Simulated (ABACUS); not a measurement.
Here is an ABACUS 3.10.1 calculation.

Contents of INPUT:

```
INPUT_PARAMETERS
suffix              AgAu
calculation         scf
basis_type          pw
pseudo_dir          ./
symmetry            1
dft_functional      pbe
ecutwfc             82
pseudo_rcut         7
nspin               1
nbands              23
ks_solver           dav
smearing_method     fd
smearing_sigma      0.00367493
scf_thr             1e-08
scf_nmax            100
mixing_type         broyden
mixing_beta         0.7
cal_force           1
cal_stress          1
kpar                4
```

STRU

```
ATOMIC_SPECIES
Au 196.9666 Au.upf
Ag 107.8682 Ag.upf

LATTICE_CONSTANT
1.8897261246

LATTICE_VECTORS
2.9351665953 0.0000000000 0.0000000000
-1.4675832977 2.5419288359 0.0000000000
0.0000000000 0.0000000000 4.6969050500

ATOMIC_POSITIONS
Direct

Au
0.0
1
0.6610280000 0.3176970000 -0.0027060000 1 1 1

Ag
0.0
1
0.0203060000 0.0157630000 0.5035370000 1 1 1
```

File KPT:

```
K_POINTS
0
Gamma
10 10 6 0 0 0
```

Potentials or basis: PseudoDojo NC SR 0.4.1 PBE standard, plane waves.

Command:

```sh
$ OMP_NUM_THREADS=1 mpirun -np 4 abacus > log
```

Question: What does it give for the band gap on the k mesh?

Answer: None (metal or under the smearing width).

Question: Predict the largest force.

Answer: 0.227 eV/Å.

Question: Estimate the pressure.

Answer: 2.7 GPa.

Stress tensor (GPa, compression positive):
```
2.54 0.24 0.06
0.24 1.38 0.10
0.06 0.10 4.29
```

Spin-orbit coupling is left out, which matters for the levels of Au.

Time and hardware: the PBE single point behind this (2 atoms in its input) took 31 s on 4 MPI ranks of Intel Xeon 6975P-C (Granite Rapids). The host was shared with other jobs, which can slow a run.
